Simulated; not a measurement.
# TaCu3H6: one candidate of a structure search, part 3 of 4

Aim: relax a trial structure of TaCu3H6 and see where it ends.

DFT PBE, scalar-relativistic, plane waves, PAW. The steps go on from the part before.

## Step 4: Final relaxation

The end of the coarse run is made exact in the group found at a tolerance of 0.06 Å and reduced to its primitive cell.

input.yaml reads:

```yaml
crystal:
  lattice:
    - [0.0, 3.505109879, 3.505109879]
    - [3.505109879, 0.0, 3.505109879]
    - [3.505109879, 3.505109879, 0.0]
  atoms:
    - { symbol: Ta, position: [0.0, 0.0, 0.0] }
    - { symbol: Cu, position: [0.75, 0.75, 0.75] }
    - { symbol: Cu, position: [0.25, 0.25, 0.25] }
    - { symbol: Cu, position: [0.5, 0.5, 0.5] }
    - { symbol: H, position: [0.7381164347, 0.2618835653, 0.2618835653] }
    - { symbol: H, position: [0.2618835653, 0.2618835653, 0.7381164347] }
    - { symbol: H, position: [0.2618835653, 0.7381164347, 0.7381164347] }
    - { symbol: H, position: [0.2618835653, 0.7381164347, 0.2618835653] }
    - { symbol: H, position: [0.7381164347, 0.2618835653, 0.7381164347] }
    - { symbol: H, position: [0.7381164347, 0.7381164347, 0.2618835653] }
basis:
  ecutwfc: 420
kpoints:
  mp_grid: { grid: [10, 10, 10] }
hamiltonian:
  xc: pbe
scf:
  occupations: { method: gaussian, width: 0.1 }
output:
  forces: true
  stress: true
  eigenvalues: true
  write_density: true
  write_potential: true
  elf: true
  volumetric_format: npy
relax:
  adjacent_minimum: "off"
  f_tol: 0.01
  max_steps: 80
  cell: { stress_tol: 0.05 }
```

The run is started by

```sh
$ dft run input.yaml --threads 1 --pin off --max-ram 2048MiB --backend cpu --events-out ev --progress --plain --runs-dir out
```

The program printed:

```text
Warning: RAYON_NUM_THREADS=1 ignored (pool sized by the plan → 1); use --threads N
Engine: dft, aarch64-unknown-linux-gnu
Pseudopotentials: kind: paw
Pseudopotential: Ta, paw, valence charge 13, recommended cutoff 420 eV (normal), Ta.paw
Pseudopotential: Cu, paw, valence charge 19, recommended cutoff 420 eV (normal), Cu.paw
Pseudopotential: H, paw, valence charge 1, recommended cutoff 420 eV (normal), H.paw
Functional definition: PBE
  parameter kappa = 0.804
  parameter beta = 0.06672455060314922
  exchange = pbe_x(kappa = kappa, mu = beta*pi^2/3)
  correlation = pbe_c(beta = beta)
Crystal: 10 atoms, lattice volume = 86.126 Å³
Basis set: ecut = 420 eV, 1687 PW (Γ), exchange–correlation on 72×72×72 points (8 copies of the dense FFT grid, shifted against one another)
Bands: 48, of which v1, the nominal top of the filled ones, is band 38 counted from 1 (37 counted from 0)
Symmetry: 48 space group operations
Space group: Fm-3m (ITA 225), of the structure as read, at distance tolerance 4.4e-5 Å
k-points: 47 of 1000
Non-local potential: Ta, projectors of the file, l = 0: 3, l = 1: 2, l = 2: 2, l = 3: 1
Non-local potential: Cu, projectors of the file, l = 0: 3, l = 1: 2, l = 2: 3, l = 3: 1
Non-local potential: H, projectors of the file, l = 0: 2, l = 1: 1
PAW form: soft (Blöchl's): semilocal exchange-correlation on the pseudo side does not see the compensation charge
PAW one-centre angular grid: Ta, 590 points (default); XC on 64 Gauss nodes
PAW one-centre angular grid: Cu, 590 points (default); XC on 64 Gauss nodes
PAW one-centre angular grid: H, 110 points (default); XC on 64 Gauss nodes
Initial density: superposition of atomic densities (neutral atoms: chi_scale 0, normalization atom), corrected by the library's trained network
Initial wavefunctions: pseudopotential atomic-orbital guess
Functional: x = pbe(κ = 0.804, μ = 0.2195149727645171), c = pbe(β = 0.06672455060314922)
SCF iter   1: F=—  HF=-29897.670343 eV  |F-HF|=—  |Δ(HF+E_count)|=         —  Δρ=2.82e-2  dr2=6.36e-1  ethr=1.77e-3  ⟨swp⟩=5.4  Hψ=8319  notcnv=0  defer=35
preconditioner: auto → Kerker (q_TF=auto, 2.672 Å⁻¹)  [metal: Δε(μ)=0.017 eV  Ē_g=7.605 eV  σ=0.100 eV  W_gap=0.10  n_scr=26 (ndim 8)  ℏωp=26.5 eV  f_vac=0.000  D(μ)=3.50/eV (n_scr^D=26)]
SCF iter   2: F=—  HF=-29897.605792 eV  |F-HF|=—  |Δ(HF+E_count)|=   6.46e-2  Δρ=8.65e-3  dr2=1.08e-1  ethr=8.37e-4  ⟨swp⟩=2.0  Hψ=3670  notcnv=0  defer=154
SCF iter   3: F=—  HF=-29897.587581 eV  |F-HF|=—  |Δ(HF+E_count)|=   1.82e-2  Δρ=5.37e-3  dr2=4.05e-2  ethr=1.42e-4  ⟨swp⟩=1.7  Hψ=2151  notcnv=0  defer=154
SCF iter   4: F=—  HF=-29897.581012 eV  |F-HF|=—  |Δ(HF+E_count)|=   6.57e-3  Δρ=2.24e-3  dr2=4.49e-3  ethr=5.33e-5  ⟨swp⟩=2.0  Hψ=2672  notcnv=0  defer=154
SCF iter   5: F=—  HF=-29897.581068 eV  |F-HF|=—  |Δ(HF+E_count)|=   5.60e-5  Δρ=1.25e-3  dr2=8.41e-4  ethr=5.90e-6  ⟨swp⟩=2.0  Hψ=2839  notcnv=0  defer=154
SCF iter   6: F=—  HF=-29897.580843 eV  |F-HF|=—  |Δ(HF+E_count)|=   2.25e-4  Δρ=1.74e-4  dr2=1.52e-5  ethr=1.11e-6  ⟨swp⟩=2.0  Hψ=2907  notcnv=0  defer=154
SCF iter   7: F=—  HF=-29897.580868 eV  |F-HF|=—  |Δ(HF+E_count)|=   2.54e-5  Δρ=7.30e-5  dr2=6.08e-6  ethr=2.00e-8  ⟨swp⟩=2.0  Hψ=3913  notcnv=0  defer=154
SCF iter   8: F=—  HF=-29897.580865 eV  |F-HF|=—  |Δ(HF+E_count)|=   2.88e-6  Δρ=1.74e-5  dr2=4.14e-7  ethr=7.99e-9  ⟨swp⟩=2.0  Hψ=3109  notcnv=0  defer=154
SCF iter   9: F=-29897.580865 eV  HF=-29897.580865 eV  |F-HF|=7.40e-9  |Δ(HF+E_count)|=   2.25e-8  Δρ=4.24e-6  dr2=2.27e-8  ethr=1.32e-10  ⟨swp⟩=12.4  Hψ=14292  notcnv=0
SCF 1 converged in 9 iterations: F = -29897.580865 eV  dr2 = 2.27e-8
relax step   1: F+E_penalty+E_count = -29897.58086524 eV  Δ(F+E_penalty+E_count) = +0.000e0 eV  max|allowed force component| = 7.460e-2 eV/Å  Δτ_max = 0.0000 Å  P = +0.176 GPa  Ω = 86.126 Å³  (9 SCF iters, dr2 threshold 1.00e-7 eV, accepted)
Crystal: 10 atoms, lattice volume = 86.139 Å³
Initial density: handed on by an earlier stage of this run
Initial wavefunctions: those handed on with the density
iter 1 solved again at ethr=1.10e-6 eV; its pass at ethr=3.10e-3 eV (dr2=8.36e-4 eV) is discarded
SCF iter   1: F=—  HF=-29897.582098 eV  |F-HF|=—  |Δ(HF+E_count)|=         —  Δρ=9.18e-4  dr2=8.43e-4  ethr=1.10e-6  ⟨swp⟩=1.4  Hψ=6896  notcnv=0
preconditioner: auto → Kerker (q_TF=auto, 2.672 Å⁻¹)  [metal: Δε(μ)=0.027 eV  Ē_g=7.634 eV  σ=0.100 eV  W_gap=0.15  n_scr=26 (ndim 8)  ℏωp=26.5 eV  f_vac=0.000  D(μ)=3.67/eV (n_scr^D=26)]
SCF iter   2: F=—  HF=-29897.582001 eV  |F-HF|=—  |Δ(HF+E_count)|=   9.66e-5  Δρ=4.36e-4  dr2=3.00e-4  ethr=1.10e-6  ⟨swp⟩=1.0  Hψ=2258  notcnv=0
SCF iter   3: F=—  HF=-29897.581944 eV  |F-HF|=—  |Δ(HF+E_count)|=   5.78e-5  Δρ=2.48e-4  dr2=4.40e-5  ethr=3.95e-7  ⟨swp⟩=1.7  Hψ=2327  notcnv=0
SCF iter   4: F=—  HF=-29897.581933 eV  |F-HF|=—  |Δ(HF+E_count)|=   1.05e-5  Δρ=5.66e-5  dr2=3.07e-6  ethr=5.78e-8  ⟨swp⟩=2.1  Hψ=3400  notcnv=0
SCF iter   5: F=—  HF=-29897.581933 eV  |F-HF|=—  |Δ(HF+E_count)|=   9.73e-8  Δρ=3.60e-5  dr2=7.83e-7  ethr=4.04e-9  ⟨swp⟩=2.4  Hψ=3357  notcnv=0
SCF iter   6: F=-29897.581933 eV  HF=-29897.581933 eV  |F-HF|=1.10e-8  |Δ(HF+E_count)|=   1.48e-7  Δρ=4.89e-6  dr2=2.72e-8  ethr=4.58e-10  ⟨swp⟩=8.6  Hψ=13846  notcnv=0
SCF 2 converged in 6 iterations: F = -29897.581933 eV  dr2 = 2.72e-8
relax step   2: F+E_penalty+E_count = -29897.58193283 eV  Δ(F+E_penalty+E_count) = -1.068e-3 eV  max|allowed force component| = 1.854e-4 eV/Å  Δτ_max = 0.0047 Å  P = +0.281 GPa  Ω = 86.139 Å³  energy of the carried Pulay correction = -1.643e-5 eV  (6 SCF iters, dr2 threshold 3.48e-7 eV, accepted)
Crystal: 10 atoms, lattice volume = 86.427 Å³
iter 1 solved again at ethr=4.03e-6 eV; its pass at ethr=3.10e-3 eV (dr2=3.06e-3 eV) is discarded
SCF iter   1: F=—  HF=-29897.582155 eV  |F-HF|=—  |Δ(HF+E_count)|=         —  Δρ=1.83e-3  dr2=2.99e-3  ethr=4.03e-6  ⟨swp⟩=1.0  Hψ=6882  notcnv=0
preconditioner: auto → Kerker (q_TF=auto, 2.670 Å⁻¹)  [metal: Δε(μ)=0.029 eV  Ē_g=7.627 eV  σ=0.100 eV  W_gap=0.16  n_scr=26 (ndim 8)  ℏωp=26.5 eV  f_vac=0.000  D(μ)=3.56/eV (n_scr^D=26)]
SCF iter   2: F=—  HF=-29897.581872 eV  |F-HF|=—  |Δ(HF+E_count)|=   2.83e-4  Δρ=4.44e-4  dr2=3.77e-4  ethr=3.93e-6  ⟨swp⟩=1.3  Hψ=2272  notcnv=0
SCF iter   3: F=—  HF=-29897.581807 eV  |F-HF|=—  |Δ(HF+E_count)|=   6.53e-5  Δρ=3.24e-4  dr2=1.49e-4  ethr=4.95e-7  ⟨swp⟩=1.6  Hψ=2341  notcnv=0
SCF iter   4: F=—  HF=-29897.581791 eV  |F-HF|=—  |Δ(HF+E_count)|=   1.64e-5  Δρ=8.02e-5  dr2=3.46e-6  ethr=1.97e-7  ⟨swp⟩=1.5  Hψ=2388  notcnv=0
SCF iter   5: F=—  HF=-29897.581792 eV  |F-HF|=—  |Δ(HF+E_count)|=   1.22e-6  Δρ=5.10e-5  dr2=1.48e-6  ethr=4.55e-9  ⟨swp⟩=2.0  Hψ=4050  notcnv=0
SCF iter   6: F=-29897.581792 eV  HF=-29897.581792 eV  |F-HF|=7.36e-8  |Δ(HF+E_count)|=   1.87e-7  Δρ=1.33e-5  dr2=1.32e-7  ethr=2.59e-10  ⟨swp⟩=6.4  Hψ=13881  notcnv=0
SCF 3 converged in 6 iterations: F = -29897.581792 eV  dr2 = 1.32e-7
relax step   3: F+E_penalty+E_count = -29897.58179172 eV  Δ(F+E_penalty+E_count) = +1.411e-4 eV  max|allowed force component| = 2.121e-4 eV/Å  Δτ_max = 0.0005 Å  P = -0.022 GPa  Ω = 86.427 Å³  energy of the carried Pulay correction = -3.898e-4 eV  (6 SCF iters, dr2 threshold 1.97e-7 eV, accepted)
Initial wavefunctions: pseudopotential atomic-orbital guess (no wavefunctions were taken with the density)
iter 1 solved again at ethr=3.94e-8 eV; its pass at ethr=3.10e-3 eV (dr2=2.99e-5 eV) is discarded
SCF iter   1: F=—  HF=-29897.582164 eV  |F-HF|=—  |Δ(HF+E_count)|=         —  Δρ=1.56e-5  dr2=1.38e-7  ethr=3.94e-8  ⟨swp⟩=3.8  Hψ=13380  notcnv=0
preconditioner: auto → Kerker (q_TF=auto, 2.670 Å⁻¹)  [metal: Δε(μ)=0.029 eV  Ē_g=7.615 eV  σ=0.100 eV  W_gap=0.16  n_scr=26 (ndim 8)  ℏωp=26.5 eV  f_vac=0.000  D(μ)=3.63/eV (n_scr^D=26)]
SCF iter   2: F=—  HF=-29897.582166 eV  |F-HF|=—  |Δ(HF+E_count)|=   2.38e-6  Δρ=1.12e-5  dr2=8.66e-8  ethr=1.82e-10  ⟨swp⟩=2.0  Hψ=3736  notcnv=0
SCF iter   3: F=—  HF=-29897.582166 eV  |F-HF|=—  |Δ(HF+E_count)|=   2.72e-8  Δρ=4.43e-6  dr2=1.78e-8  ethr=1.14e-10  ⟨swp⟩=2.0  Hψ=2934  notcnv=0
SCF iter   4: F=—  HF=-29897.582166 eV  |F-HF|=—  |Δ(HF+E_count)|=   5.14e-9  Δρ=9.51e-7  dr2=3.33e-10  ethr=2.34e-11  ⟨swp⟩=2.0  Hψ=3880  notcnv=0
SCF iter   5: F=—  HF=-29897.582166 eV  |F-HF|=—  |Δ(HF+E_count)|=   1.21e-9  Δρ=1.02e-6  dr2=4.87e-10  ethr=1.00e-12  ⟨swp⟩=2.0  Hψ=4048  notcnv=0
SCF iter   6: F=—  HF=-29897.582166 eV  |F-HF|=—  |Δ(HF+E_count)|=  5.46e-11  Δρ=4.86e-7  dr2=1.82e-10  ethr=1.00e-12  ⟨swp⟩=2.0  Hψ=2995  notcnv=0
SCF iter   7: F=-29897.582166 eV  HF=-29897.582166 eV  |F-HF|=4.37e-11  |Δ(HF+E_count)|=  2.91e-11  Δρ=2.10e-7  dr2=3.67e-11  ethr=1.00e-12  ⟨swp⟩=5.1  Hψ=8712  notcnv=0
SCF 4 converged in 7 iterations: F = -29897.582166 eV  dr2 = 3.67e-11
relax step   4: F+E_penalty+E_count = -29897.58216593 eV  Δ(F+E_penalty+E_count) = -3.742e-4 eV  max|allowed force component| = 3.111e-4 eV/Å  Δτ_max = 0.0000 Å  P = -0.020 GPa  Ω = 86.427 Å³  stress off target by 2.02e-2 GPa  SCF on the basis re-selected at this cell (its energy is not comparable with the rows above)  (7 SCF iters)
basis re-selected at this cell: Δ(F+E_penalty+E_count) = -3.742e-4 eV, ΔP = +0.001 GPa vs the last step (what re-selecting the basis moved, of the pressure what is left beyond the Pulay correction that the steps carried, after the strain that the cell walked since its last selection, with what the two solves' SCF thresholds leave and, on support functions, any second-order correction that the steps lacked; it is no measure of the basis error at this ecutwfc). This SCF's stress stands 2.02e-2 GPa from its target on what of the cell is left free (relax.cell.stress_tol is 5.00e-2 GPa) and its largest allowed force component is 3.11e-4 eV/Å (relax.f_tol is 1.00e-2 eV/Å): within both
SCF converged after 7 iterations
Free energy (F): -29897.582166 eV
Harris-Foulkes:  -29897.582166 eV  (|F-HF|=4.37e-11)
Internal energy: -29897.564032 eV  (E = F + TS)
E sigma→0 (E₀):  -29897.573099 eV
Entropy (-TS):   -0.018134 eV (-1.813 meV/atom)
Fermi energy:    10.872396 eV
--- Per-component energies (eV) ---
  E_band       = -1591.867983
  E_kinetic    = 1343.463141
  E_local      = -15806.996478  (includes V_loc(G=0)·N_el)
  E_nonlocal   = 1215.132057
  E_hartree    = 6887.835369
  E_xc         = -534.943027
  E_vxc        = -612.332758  (∫ρ·V_xc dr)
  E_paw        = -13407.091857  (= ΣΔE_a)
  E_vpaw       = -1506.798551  (= ΣTr[D̂ρ^β])
  E_aug_tail   = -0.005508  (compensation charges beyond the density's cutoff)
  E_ewald      = -9594.957729
  E_smearing   = -0.018134  (= −TS)
  E_closure    = 0.000000  (closes the sum)
  Σ components = -29897.582166   (vs F -29897.582166, Δ=0.00e0)
--- Forces (eV/Å), atoms counted from 1 ---
  atom   1  Ta    -0.00000000     0.00000000     0.00000000
  atom   2  Cu     0.00000000    -0.00000000    -0.00000000
  atom   3  Cu     0.00000000     0.00000000     0.00000000
  atom   4  Cu     0.00000000    -0.00000000    -0.00000000
  atom   5  H     -0.00031110     0.00000000     0.00000000
  atom   6  H     -0.00000000     0.00000000    -0.00031110
  atom   7  H      0.00031110    -0.00000000    -0.00000000
  atom   8  H      0.00000000    -0.00031110     0.00000000
  atom   9  H     -0.00000000     0.00031110    -0.00000000
  atom  10  H      0.00000000    -0.00000000     0.00031110
  max |Σ_I F_I| component: 2.93e-18 eV/Å
--- Stress (GPa, compression-positive) ---
       -0.020151       0.000000      -0.000000
        0.000000      -0.020151       0.000000
       -0.000000       0.000000      -0.020151
  P = ⅓ Tr σ = -0.0202 GPa (-0.202 kbar)
--- Band table (eV; the first three rows and the last of 47) ---
  k-point 0: bands = ["-102.2313", "-101.2364", "-101.2364", "-59.6145", "-59.6145", "-59.6145", "-58.6317", "-58.6317", "-58.6317", "-58.6311", "-58.6311", "-58.6311", "-56.9368", "-23.5154", "-23.5154", "-23.5154", "0.6950", "4.8544", "4.8544", "6.3747", "6.3747", "6.3747", "7.3411", "7.3411", "7.3411", "8.3207", "8.3207", "8.5760", "8.5760", "8.5760", "8.8966", "8.8966", "9.6320", "9.6320", "9.8216", "9.8216", "9.8216", "10.3217", "10.3217", "10.3217", "12.7455", "13.0691", "15.4434", "15.4434", "15.4434", "16.3786", "17.6644", "17.6644"]
  k-point 1: bands = ["-102.2313", "-101.2364", "-101.2364", "-59.6145", "-59.6145", "-59.6145", "-58.6317", "-58.6317", "-58.6317", "-58.6311", "-58.6311", "-58.6311", "-56.9368", "-23.5158", "-23.5155", "-23.5155", "0.7904", "4.8768", "4.8768", "6.1614", "6.3163", "6.3163", "7.3192", "7.3506", "7.3506", "8.3347", "8.3347", "8.5623", "8.5623", "8.5787", "8.8815", "8.8815", "9.3925", "9.3925", "9.4248", "10.0065", "10.0065", "10.5052", "10.5271", "10.5271", "12.9636", "13.3592", "14.7575", "15.3020", "15.3020", "17.0960", "17.6757", "17.6757"]
  k-point 2: bands = ["-102.2313", "-101.2364", "-101.2364", "-59.6145", "-59.6145", "-59.6145", "-58.6317", "-58.6317", "-58.6317", "-58.6311", "-58.6311", "-58.6311", "-56.9368", "-23.5166", "-23.5156", "-23.5156", "1.0738", "4.9424", "4.9424", "5.5611", "6.1617", "6.1617", "7.2777", "7.3767", "7.3767", "8.3623", "8.3623", "8.5299", "8.5299", "8.5959", "8.8364", "8.8364", "8.9454", "9.1563", "9.1563", "10.2154", "10.2154", "10.5658", "10.9571", "10.9571", "12.8619", "14.0294", "14.8128", "15.0135", "15.0135", "17.5826", "17.5881", "17.5881"]
  k-point 46: bands = ["-102.2313", "-101.2364", "-101.2364", "-59.6145", "-59.6145", "-59.6145", "-58.6318", "-58.6318", "-58.6315", "-58.6313", "-58.6310", "-58.6310", "-56.9367", "-23.5177", "-23.5172", "-23.5166", "2.8345", "3.7937", "4.9412", "5.3060", "5.3381", "5.6589", "7.3357", "7.4679", "7.5118", "8.1647", "8.2800", "8.2968", "8.4326", "8.5749", "8.5933", "8.6016", "8.7671", "8.9389", "8.9716", "9.4613", "10.0676", "10.2177", "10.8970", "11.8769", "13.9039", "14.4941", "14.9686", "15.8906", "17.6564", "17.8051", "18.4014", "19.2628"]
--- Relaxed structure (3 steps of the walk, 3 accepted, 1 SCFs on fresh bases) ---
  F+E_penalty+E_count = -29897.58216593 eV   max|allowed force component| = 3.111e-4 eV/Å   (the final SCF, on the basis selected at the relaxed cell)
  cell:  # Å, volume = 86.4266 Å³
    - [-9.553822561679229e-35, 3.5091817890757815, 3.5091817890757815]
    - [3.5091817890757815, 1.108243417154791e-33, 3.5091817890757815]
    - [3.5091817890757815, 3.5091817890757815, 1.4012273090462875e-33]
  atoms:
    - { symbol: Ta, position: [6.031748816245122e-20, 3.557185199324048e-20, -3.5571851993240477e-20] }
    - { symbol: Cu, position: [0.75, 0.75, 0.75] }
    - { symbol: Cu, position: [0.25, 0.25, 0.25] }
    - { symbol: Cu, position: [0.5, 0.5, 0.5] }
    - { symbol: H, position: [0.7388624382974607, 0.2611375617025394, 0.2611375617025393] }
    - { symbol: H, position: [0.2611375617025394, 0.2611375617025394, 0.7388624382974607] }
    - { symbol: H, position: [0.26113756170253943, 0.7388624382974606, 0.7388624382974607] }
    - { symbol: H, position: [0.2611375617025394, 0.7388624382974607, 0.2611375617025393] }
    - { symbol: H, position: [0.7388624382974606, 0.26113756170253943, 0.7388624382974607] }
    - { symbol: H, position: [0.7388624382974606, 0.7388624382974606, 0.26113756170253943] }
```

It took 42 s on 1 thread of Arm Neoverse V2, shared host; peak memory 0.47 GiB.

Relaxation path:

```
step  E - E(step 1) (eV/cell)  largest force component (eV/Å)  pressure (GPa)  volume (Å³)
   1                   0.0000                          0.0746            0.18        86.13
   2                  -0.0011                          0.0002            0.28        86.14
   3                  -0.0009                          0.0002           -0.02        86.43
   4                  -0.0013                          0.0003           -0.02        86.43
```

Step 1 is the start. Step 4 repeats the geometry before it on a plane-wave basis chosen anew for that cell, so its energy need not be comparable with the rows above.

Lengths and angles in the start's conventional setting:

|  | before | after | change |
| --- | --- | --- | --- |
| a (Å) | 7.010 | 7.018 | +0.1 % |
| b (Å) | 7.010 | 7.018 | +0.1 % |
| c (Å) | 7.010 | 7.018 | +0.1 % |
| volume (Å³/atom) | 8.61 | 8.64 | +0.3 % |
| shortest distance (Å) | 1.669 | 1.676 | +0.4 % |
| space group (0.01 Å) | Fm-3m | Fm-3m | same |

The run keeps the 48 symmetry operations of the start, so it could not have lowered the symmetry.

The maps below are laid out on this run's own conventional cell (a, b, c = 7.018, 7.018, 7.018 Å).

Density in a lattice plane of the grid's cell (edges 7.02 and 7.02 Å, at 0.000 of the third edge), which holds Ta and Cu and H.

Values in e/Å³, 12 rows by 12 columns:
```
 3.63  1.43  0.30  0.36  0.26  0.87  4.46  0.85  0.26  0.36  0.30  1.43
 0.59  0.30  0.13  0.10  0.13  0.26  0.57  0.26  0.11  0.10  0.13  0.30
 1.76  0.36  0.10  0.10  0.10  0.36  1.76  0.36  0.10  0.08  0.10  0.36
 0.57  0.26  0.13  0.10  0.13  0.30  0.59  0.30  0.13  0.10  0.11  0.26
 4.46  0.87  0.26  0.36  0.30  1.43  3.63  1.43  0.30  0.36  0.26  0.85
60.91  4.46  0.57  1.76  0.59  3.63  3.07  3.63  0.59  1.76  0.57  4.46
 4.46  0.85  0.26  0.36  0.30  1.43  3.63  1.43  0.30  0.36  0.26  0.87
 0.57  0.26  0.11  0.10  0.13  0.30  0.59  0.30  0.13  0.10  0.13  0.26
 1.76  0.36  0.10  0.08  0.10  0.36  1.76  0.36  0.10  0.10  0.10  0.36
 0.59  0.30  0.13  0.10  0.11  0.26  0.57  0.26  0.13  0.10  0.13  0.30
 3.63  1.43  0.30  0.36  0.26  0.85  4.46  0.87  0.26  0.36  0.30  1.43
 3.07  3.63  0.59  1.76  0.57  4.46 60.91  4.46  0.57  1.76  0.59  3.63
```
Columns run along the first of these edges and rows up along the second, over one cell in 12 and 12 even steps from the bottom left corner. Atoms in the plane (fractional): Ta at (0.00, 0.00), Ta at (0.50, 0.50), Cu at (0.00, 0.50), Cu at (0.50, 1.00), H at (0.26, 0.00), H at (0.76, 0.50), H at (0.00, 0.26), H at (0.50, 0.76), H at (0.24, 0.50), H at (0.74, 1.00), H at (0.00, 0.74), H at (0.50, 0.24).

ELF in the same plane.

Ten even steps from '0' (0.00) to '9' (0.99):
```
467338994124642159983376
653125753111211135752135
332112221123332112221123
986311111379997311111368
998411011489998411011489
997311111368986311111379
332112221123332112221123
211135752135653125753111
642149983376467338995124
962169994473037449996126
642159983376467338994124
211135752135653125753111
332112221123332112221123
997311111368986311111379
998411011489998411011489
986311111379997311111368
332112221123332112221123
653125753111211135752135
467338995124642149983376
037449996126962169994473
```
Columns run along the first of these edges and rows up along the second, over one cell in 24 and 20 even steps from the bottom left corner. Atoms in the plane (fractional): Ta at (0.00, 0.00), Ta at (0.50, 0.50), Cu at (0.00, 0.50), Cu at (0.50, 1.00), H at (0.26, 0.00), H at (0.76, 0.50), H at (0.00, 0.26), H at (0.50, 0.76), H at (0.24, 0.50), H at (0.74, 1.00), H at (0.00, 0.74), H at (0.50, 0.24).

Both are smooth fields of the valence electrons: close to the nuclei they are not physical.

The highest ELF values outside the cores: 1.00 at H.

[end of part 3 of 4]
